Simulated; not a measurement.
# CO on a Li(110) slab cut from the Im-3m phase: a line through a two-coordinate scan

Aim: follow the energy of CO on a Li(110) slab cut from the Im-3m phase (12 atoms of substrate and one adsorbate in a 2 × 2 cell) along one coordinate, height of C13 above the plane of Li9, with the other held at tilt of the C13-O14 axis from the surface normal = 60°.

Program: an electronic-structure code. Level of theory: DFT PBE, scalar-relativistic, plane waves, PAW. These are calculated values, not measurements.

14 further runs of the same task are left out: 14 set aside as unsound or not needed.

### 1 The system as given

The structure is monoclinic, space group Cm (No. 8). Conventional cell: a = 6.865 Å, b = 9.708 Å, c = 22.683 Å, α = 90.00°, β = 90.00°, γ = 90.00°. Li (site symmetry m) is surrounded by 6 Li at 2.90 to 2.97 Å. Li (site symmetry 1) has 6 Li at 2.90 to 2.97 Å as nearest neighbours. Li (site symmetry m) has 8 Li at 2.90 to 2.97 Å as nearest neighbours. Li (site symmetry 1) has 8 Li at 2.90 to 2.97 Å as nearest neighbours. Li (site symmetry m) is surrounded by 6 Li at 2.91 to 2.97 Å. Around Li (site symmetry 1) lie 6 Li at 2.91 to 2.97 Å. Only part of the 11 independent sites is listed.

Coordinates:

```
Li C O
1.0
     5.94517    0.00000    0.00000
    -1.98172    5.60516    0.00000
     0.00000    0.00000   22.68313
Li C O
12 1 1
Direct
  0.25000 0.25000 0.17634
  0.25000 0.75000 0.17634
  0.75000 0.25000 0.17634
  0.75000 0.75000 0.17634
  0.00000 0.00000 0.27942
  0.00000 0.50000 0.27942
  0.50000 0.00000 0.27942
  0.50000 0.50000 0.27942
  0.25000 0.25000 0.38280
  0.25000 0.75000 0.38280
  0.75000 0.25000 0.38280
  0.75000 0.75000 0.38280
  0.75000 0.75000 0.45951
  0.89634 0.89634 0.48508
```

This is the geometry of the first run shown, built on a cell relaxed beforehand with the same method.

### 2 What is varied

Atoms count from 1 in the order of the input.

CO stands on one site of a rigid substrate while its tilt and height are varied at a fixed bond length.

The axes are (1) tilt of the C13-O14 axis from the surface normal: 7 values from 0 to 90 °; (2) height of C13 above the plane of Li9: 6 values from 1.74 to 3.29 Å.

Nothing else is relaxed. Points are written as (first, second).

### 3 Point (60°, 1.74 Å)

A dipole layer in the vacuum cancels the field that periodic copies would set up if the slab's two faces differ.

input.yaml reads:

```yaml
crystal:
  lattice:
    - [5.9451735594, 0.0, 0.0]
    - [-1.9817245198, 5.6051633856, 0.0]
    - [0.0, 0.0, 22.683126425]
  atoms:
    - { symbol: Li, position: [0.25, 0.25, 0.1763425343] }
    - { symbol: Li, position: [0.25, 0.75, 0.1763425343] }
    - { symbol: Li, position: [0.75, 0.25, 0.1763425343] }
    - { symbol: Li, position: [0.75, 0.75, 0.1763425343] }
    - { symbol: Li, position: [0.0, 0.0, 0.2794233674] }
    - { symbol: Li, position: [0.0, 0.5, 0.2794233674] }
    - { symbol: Li, position: [0.5, 0.0, 0.2794233674] }
    - { symbol: Li, position: [0.5, 0.5, 0.2794233674] }
    - { symbol: Li, position: [0.25, 0.25, 0.3828011299] }
    - { symbol: Li, position: [0.25, 0.75, 0.3828011299] }
    - { symbol: Li, position: [0.75, 0.25, 0.3828011299] }
    - { symbol: Li, position: [0.75, 0.75, 0.3828011299] }
    - { symbol: C, position: [0.75, 0.75, 0.4595101323] }
    - { symbol: O, position: [0.8963371912, 0.8963371912, 0.4850797998] }
basis:
  ecutwfc: 420
kpoints:
  mp_grid: { grid: [5, 5, 1] }
hamiltonian:
  xc: pbe
scf:
  occupations: { method: gaussian, width: 0.1 }
output:
  forces: true
  eigenvalues: true
efield:
  axis: 3
  dipole_correction: true
  ramp_width: 0.04
```

Run with:

```sh
> dft run input.yaml --threads 4 --pin off --max-ram 12288MiB --backend cpu --events-out ev --progress --plain --runs-dir out
```

The program printed, shortened:

```text
Warning: RAYON_NUM_THREADS=4 ignored (pool sized by the plan → 4); use --threads N
[...]
Pseudopotentials: kind: paw
Pseudopotential: Li, paw, valence charge 3, recommended cutoff 420 eV (normal), Li.paw
Pseudopotential: C, paw, valence charge 4, recommended cutoff 420 eV (normal), C.paw
Pseudopotential: O, paw, valence charge 6, recommended cutoff 420 eV (normal), O.paw
Functional definition: PBE
[...]
Crystal: 14 atoms, lattice volume = 755.885 Å³
Basis set: ecut = 420 eV, 14709 PW (Γ), exchange–correlation on 80×80×320 points (8 copies of the dense FFT grid, shifted against one another)
Bands: 37, of which v1, the nominal top of the filled ones, is band 23 counted from 1 (22 counted from 0)
Symmetry: 2 space group operations
Space group: Cm (ITA 8), of the structure as read, at distance tolerance 9.1e-5 Å
k-points: 9 of 25 (time reversal used)
[...]
SCF iter   1: F=—  HF=-3270.524170 eV  |F-HF|=—  |Δ(HF+E_count)|=         —  Δρ=4.45e-3  dr2=1.65e0  ethr=1.77e-3  p=-0.160 e·Å  D=-3.84e-2 V/Å  ΔV_dip=0.87 eV  dr2_dipole=8.38e-1  V_vac-E_F(+/−)=3.87/3.00 eV  ⟨swp⟩=13.9  Hψ=2425  notcnv=0  defer=3
[...]
SCF iter   9: F=-3270.406310 eV  HF=-3270.406310 eV  |F-HF|=2.39e-8  |Δ(HF+E_count)|=   6.78e-8  Δρ=8.76e-7  dr2=1.05e-8  ethr=2.17e-10  p=0.011 e·Å  D=2.75e-3 V/Å  ΔV_dip=-0.06 eV  dr2_dipole=4.49e-10  V_vac-E_F(+/−)=3.26/3.33 eV  ⟨swp⟩=17.2  Hψ=1511  notcnv=0
[...]
SCF converged after 9 iterations
Free energy (F): -3270.406310 eV
[...]
E sigma→0 (E₀):  -3270.392060 eV
Entropy (-TS):   -0.028501 eV (-2.036 meV/atom)
Fermi energy:    -1.521567 eV
Dipole field:    D = 0.002763 V/Å  (p = 0.011541 e·Å, saw-weighted, corrected)
Work function:   Φ+ = 3.2630 eV   Φ− = 3.3256 eV
Levels:          The Fermi level and band energies are counted from a zero that moves with the ramp; work functions are not
[...]
--- Forces (eV/Å), atoms counted from 1 ---
  atom   1  Li    -0.00487170    -0.00688962     0.01676032
  atom   2  Li     0.00799762     0.00024023    -0.01842665
  atom   3  Li    -0.00243939     0.00762031    -0.01842665
  atom   4  Li    -0.00096025    -0.00135800     0.00699710
  atom   5  Li    -0.01121206    -0.01585624    -0.02439589
  atom   6  Li    -0.00971234     0.02056848     0.08289434
  atom   7  Li     0.02262960    -0.00230072     0.08289434
  atom   8  Li     0.00191416     0.00270702    -0.05549709
[...]
--- Band table (eV; the first three rows and the last of 9) ---
[...]
```

Wall time 4.9 s (4 threads of Intel Xeon Platinum 8375C at 2.90GHz (Ice Lake), shared host); peak memory 1.1 GiB.

Read from this run: work function 3.26 eV (top face), 3.33 eV (bottom face); dipole along +c 0.012 e·Å per cell.

### 4 Point (60°, 1.96 Å)

Changes to input.yaml since step 3:

```diff
@@ -18,4 +18,4 @@
     - { symbol: Li, position: [0.75, 0.75, 0.3828011299] }
-    - { symbol: C, position: [0.75, 0.75, 0.4595101323] }
-    - { symbol: O, position: [0.8963371912, 0.8963371912, 0.4850797998] }
+    - { symbol: C, position: [0.75, 0.75, 0.4692089717] }
+    - { symbol: O, position: [0.8963371912, 0.8963371912, 0.4947786392] }
 basis:
@@ -31,2 +31,6 @@
   eigenvalues: true
+  write_density: true
+  write_potential: true
+  elf: true
+  volumetric_format: npy
 efield:
```

Run with:

```sh
> dft run input.yaml --threads 4 --pin off --max-ram 12288MiB --backend cpu --events-out ev --progress --plain --runs-dir out
```

The program printed, shortened:

```text
Warning: RAYON_NUM_THREADS=4 ignored (pool sized by the plan → 4); use --threads N
[...]
[... 5 set-up lines as earlier in the session ...]
[...]
Crystal: 14 atoms, lattice volume = 755.885 Å³
Basis set: ecut = 420 eV, 14709 PW (Γ), exchange–correlation on 80×80×320 points (8 copies of the dense FFT grid, shifted against one another)
Bands: 37, of which v1, the nominal top of the filled ones, is band 23 counted from 1 (22 counted from 0)
[... 2 set-up lines as earlier in the session ...]
k-points: 9 of 25 (time reversal used)
[...]
WARN: The output density's exchange-correlation potential varies sharply where the density is thin. Do not read a vacuum level from v_tot or v_xc, or from such a field of the output density. On a cell that repeats whose density bears no net charge and no dipole along the vacuum's axis use [...]
SCF converged after 9 iterations
Free energy (F): -3270.739048 eV
[...]
E sigma→0 (E₀):  -3270.722907 eV
Entropy (-TS):   -0.032283 eV (-2.306 meV/atom)
Fermi energy:    -1.534885 eV
Dipole field:    D = 0.002197 V/Å  (p = 0.009179 e·Å, saw-weighted, corrected)
Work function:   Φ+ = 3.2972 eV   Φ− = 3.3470 eV
Levels:          The Fermi level and band energies are counted from a zero that moves with the ramp; work functions are not
[...]
--- Forces (eV/Å), atoms counted from 1 ---
  atom   1  Li    -0.00330022    -0.00466722     0.01849366
  atom   2  Li     0.00735147     0.00094334    -0.01593674
  atom   3  Li    -0.00156110     0.00724548    -0.01593674
  atom   4  Li    -0.00307685    -0.00435132     0.00473740
  atom   5  Li    -0.01153575    -0.01631402    -0.01007296
  atom   6  Li    -0.00414962     0.01782541     0.08115576
  atom   7  Li     0.01818917     0.00202951     0.08115576
  atom   8  Li     0.00218926     0.00309608    -0.04986994
[...]
--- Band table (eV; the first three rows and the last of 9) ---
[...]
```

It took 6.4 s on 4 threads of Intel Xeon Platinum 8375C at 2.90GHz (Ice Lake), shared host; peak memory 1.1 GiB.

This gives work function 3.30 eV (top face), 3.35 eV (bottom face); dipole along +c 0.009 e·Å per cell.

The maps below are laid out on this run's own conventional cell (a, b, c = 6.865, 9.708, 22.683 Å).

Density in a lattice plane of the grid's cell (edges 6.86 and 22.68 Å, at 0.000 of the third edge), which holds Li and C and O.

Ten even steps from '0' (0.00 e/Å³) to '9' (6.72 e/Å³):
```
00000000
00000000
00000000
00000000
00000000
00000000
00000000
00000000
00000000
10000019
00000020
00300040
00000000
20002000
00000000
00100010
00000000
00000000
00000000
00000000
```
Columns run along the first of these edges and rows up along the second, over one cell in 8 and 20 even steps from the bottom left corner. Atoms in the plane (fractional): Li at (0.25, 0.18), Li at (0.75, 0.18), Li at (0.00, 0.28), Li at (0.50, 0.28), Li at (0.25, 0.38), Li at (0.75, 0.38), C at (0.75, 0.47), O at (0.90, 0.49).

ELF in the same plane.

Ten even steps from ' ' (0.00) to '@' (0.96):
```
                
                
                
                
                
                
                
                
--          ..==
@@..    ..%%**==
::        @@##++
==  @@  ::  **  
##--  --##::  --
##  **  ##  **  
....**......++..
##..--..##..--..
%%  --  %%  --  
++--::==++==::==
....  ..........
                
```
Columns run along the first of these edges and rows up along the second, over one cell in 8 and 20 even steps from the bottom left corner. Atoms in the plane (fractional): Li at (0.25, 0.18), Li at (0.75, 0.18), Li at (0.00, 0.28), Li at (0.50, 0.28), Li at (0.25, 0.38), Li at (0.75, 0.38), C at (0.75, 0.47), O at (0.90, 0.49).

Both are smooth fields of the valence electrons: close to the nuclei they are not physical.

Outside the cores ELF peaks at 0.98 beside C, off the lines to its neighbours, 0.7 Å from C; 0.91 beside O, off the lines to its neighbours, 0.6 Å from O; 0.88 between the atoms, 1.7 Å from Li.

### 5 Grid point (60°, 2.44 Å)

Changes to input.yaml since step 4:

```diff
@@ -18,4 +18,4 @@
     - { symbol: Li, position: [0.75, 0.75, 0.3828011299] }
-    - { symbol: C, position: [0.75, 0.75, 0.4692089717] }
-    - { symbol: O, position: [0.8963371912, 0.8963371912, 0.4947786392] }
+    - { symbol: C, position: [0.75, 0.75, 0.4903700758] }
+    - { symbol: O, position: [0.8963371912, 0.8963371912, 0.5159397433] }
 basis:
@@ -31,6 +31,2 @@
   eigenvalues: true
-  write_density: true
-  write_potential: true
-  elf: true
-  volumetric_format: npy
 efield:
```

Run with:

```sh
> dft run input.yaml --threads 4 --pin off --max-ram 12288MiB --backend cpu --events-out ev --progress --plain --runs-dir out
```

The program printed, shortened:

```text
Warning: RAYON_NUM_THREADS=4 ignored (pool sized by the plan → 4); use --threads N
[...]
[... 5 set-up lines as earlier in the session ...]
[...]
Crystal: 14 atoms, lattice volume = 755.885 Å³
Basis set: ecut = 420 eV, 14709 PW (Γ), exchange–correlation on 80×80×320 points (8 copies of the dense FFT grid, shifted against one another)
Bands: 37, of which v1, the nominal top of the filled ones, is band 23 counted from 1 (22 counted from 0)
[... 2 set-up lines as earlier in the session ...]
k-points: 9 of 25 (time reversal used)
[...]
SCF converged after 9 iterations
Free energy (F): -3270.826555 eV
[...]
E sigma→0 (E₀):  -3270.805581 eV
Entropy (-TS):   -0.041949 eV (-2.996 meV/atom)
Fermi energy:    -1.555979 eV
Dipole field:    D = 0.001660 V/Å  (p = 0.006933 e·Å, saw-weighted, corrected)
Work function:   Φ+ = 3.3502 eV   Φ− = 3.3878 eV
Levels:          The Fermi level and band energies are counted from a zero that moves with the ramp; work functions are not
[...]
--- Forces (eV/Å), atoms counted from 1 ---
  atom   1  Li    -0.00284257    -0.00402000     0.01583483
  atom   2  Li     0.00286102     0.00258380    -0.01023980
  atom   3  Li     0.00148236     0.00355866    -0.01023980
  atom   4  Li    -0.00203500    -0.00287793     0.00112063
  atom   5  Li    -0.00818132    -0.01157013     0.00182030
  atom   6  Li     0.00060067     0.01040167     0.06074462
  atom   7  Li     0.00960657     0.00403355     0.06074462
  atom   8  Li     0.00127748     0.00180662    -0.02581095
[...]
--- Band table (eV; the first three rows and the last of 9) ---
[...]
```

It took 5.2 s on 4 threads of Intel Xeon Platinum 8375C at 2.90GHz (Ice Lake), shared host; peak memory 1.1 GiB.

This gives work function 3.35 eV (top face), 3.39 eV (bottom face); dipole along +c 0.007 e·Å per cell.

### 6 The run at (60°, 2.79 Å)

Changes to input.yaml since step 5:

```diff
@@ -18,4 +18,4 @@
     - { symbol: Li, position: [0.75, 0.75, 0.3828011299] }
-    - { symbol: C, position: [0.75, 0.75, 0.4903700758] }
-    - { symbol: O, position: [0.8963371912, 0.8963371912, 0.5159397433] }
+    - { symbol: C, position: [0.75, 0.75, 0.5058000476] }
+    - { symbol: O, position: [0.8963371912, 0.8963371912, 0.5313697151] }
 basis:
```

Run with:

```sh
> dft run input.yaml --threads 4 --pin off --max-ram 12288MiB --backend cpu --events-out ev --progress --plain --runs-dir out
```

The program printed, shortened:

```text
Warning: RAYON_NUM_THREADS=4 ignored (pool sized by the plan → 4); use --threads N
[...]
[... 5 set-up lines as earlier in the session ...]
[...]
Crystal: 14 atoms, lattice volume = 755.885 Å³
Basis set: ecut = 420 eV, 14709 PW (Γ), exchange–correlation on 80×80×320 points (8 copies of the dense FFT grid, shifted against one another)
Bands: 37, of which v1, the nominal top of the filled ones, is band 23 counted from 1 (22 counted from 0)
[... 2 set-up lines as earlier in the session ...]
k-points: 9 of 25 (time reversal used)
[...]
SCF converged after 9 iterations
Free energy (F): -3270.799791 eV
[...]
E sigma→0 (E₀):  -3270.778397 eV
Entropy (-TS):   -0.042789 eV (-3.056 meV/atom)
Fermi energy:    -1.574969 eV
Dipole field:    D = -0.000376 V/Å  (p = -0.001571 e·Å, saw-weighted, corrected)
Work function:   Φ+ = 3.4029 eV   Φ− = 3.3943 eV
Levels:          The Fermi level and band energies are counted from a zero that moves with the ramp; work functions are not
[...]
--- Forces (eV/Å), atoms counted from 1 ---
  atom   1  Li    -0.00245804    -0.00347620     0.00900227
  atom   2  Li     0.00069762     0.00240338    -0.00700914
  atom   3  Li     0.00203339     0.00145885    -0.00700914
  atom   4  Li    -0.00054012    -0.00076384    -0.00048744
  atom   5  Li    -0.00507621    -0.00717884     0.00426955
  atom   6  Li     0.00075874     0.00578182     0.04019454
  atom   7  Li     0.00519824     0.00264262     0.04019454
  atom   8  Li     0.00059852     0.00084643    -0.01114783
[...]
--- Band table (eV; the first three rows and the last of 9) ---
[...]
```

Wall time 5.3 s (4 threads of Intel Xeon Platinum 8375C at 2.90GHz (Ice Lake), shared host); peak memory 1.1 GiB.

Read from this run: work function 3.40 eV.

### 7 The run at (60°, 3.29 Å)

Changes to input.yaml since step 6:

```diff
@@ -18,4 +18,4 @@
     - { symbol: Li, position: [0.75, 0.75, 0.3828011299] }
-    - { symbol: C, position: [0.75, 0.75, 0.5058000476] }
-    - { symbol: O, position: [0.8963371912, 0.8963371912, 0.5313697151] }
+    - { symbol: C, position: [0.75, 0.75, 0.5278428644] }
+    - { symbol: O, position: [0.8963371912, 0.8963371912, 0.5534125318] }
 basis:
```

Run with:

```sh
> dft run input.yaml --threads 4 --pin off --max-ram 12288MiB --backend cpu --events-out ev --progress --plain --runs-dir out
```

The program printed, shortened:

```text
Warning: RAYON_NUM_THREADS=4 ignored (pool sized by the plan → 4); use --threads N
[...]
[... 5 set-up lines as earlier in the session ...]
[...]
Crystal: 14 atoms, lattice volume = 755.885 Å³
Basis set: ecut = 420 eV, 14709 PW (Γ), exchange–correlation on 80×80×320 points (8 copies of the dense FFT grid, shifted against one another)
Bands: 37, of which v1, the nominal top of the filled ones, is band 23 counted from 1 (22 counted from 0)
[... 2 set-up lines as earlier in the session ...]
k-points: 9 of 25 (time reversal used)
[...]
SCF converged after 9 iterations
Free energy (F): -3270.774555 eV
[...]
E sigma→0 (E₀):  -3270.754529 eV
Entropy (-TS):   -0.040051 eV (-2.861 meV/atom)
Fermi energy:    -1.603981 eV
Dipole field:    D = -0.003432 V/Å  (p = -0.014337 e·Å, saw-weighted, corrected)
Work function:   Φ+ = 3.4712 eV   Φ− = 3.3933 eV
Levels:          The Fermi level and band energies are counted from a zero that moves with the ramp; work functions are not
[...]
--- Forces (eV/Å), atoms counted from 1 ---
  atom   1  Li    -0.00143866    -0.00203457     0.00125972
  atom   2  Li    -0.00028721     0.00134872    -0.00444432
  atom   3  Li     0.00136732     0.00017879    -0.00444432
  atom   4  Li     0.00028052     0.00039672    -0.00181035
  atom   5  Li    -0.00190336    -0.00269176     0.00614782
  atom   6  Li     0.00043338     0.00210691     0.01986409
  atom   7  Li     0.00184196     0.00111090     0.01986409
  atom   8  Li     0.00002685     0.00003797    -0.00005524
[...]
--- Band table (eV; the first three rows and the last of 9) ---
[...]
```

Wall time 4.8 s (4 threads of Intel Xeon Platinum 8375C at 2.90GHz (Ice Lake), shared host); peak memory 1.1 GiB.

From the log: work function 3.47 eV (top face), 3.39 eV (bottom face); dipole along +c -0.014 e·Å per cell.

### 8 The line in numbers

| height of C13 above the plane of Li9 (Å) | step | energy (eV) | slope (eV per Å) | work function of the top face (eV) | dipole moment (e·Å) |
| --- | --- | --- | --- | --- | --- |
| 1.74 | 3 | 0.42 | −2.51 | 3.26 | 0.011 |
| 1.96 | 4 | 0.09 | −0.78 | 3.30 | 0.009 |
| 2.18 | – | 0.0006 | −0.13 | 3.32 | 0.009 |
| 2.44 | 5 | 0.00 | 0.07 | 3.35 | 0.007 |
| 2.79 | 6 | 0.027 | 0.07 | 3.40 | −0.002 |
| 3.29 | 7 | 0.05 | 0.04 | 3.47 | −0.014 |

Energies count from the lowest point of the line. Rows without a step come from runs not printed here or follow by symmetry. Slopes come from the forces (and the stress, where the cell changes), not from differences of energies.

What this shows: Along the line the energy is lowest at 2.44 Å. The highest point computed, at 1.74 Å, lies 0.42 eV above the lowest. This is one cut through a surface in two coordinates; the map's lowest point lies off it. The final runs have no spin polarisation, so no magnetic state was tried and one may lie lower.
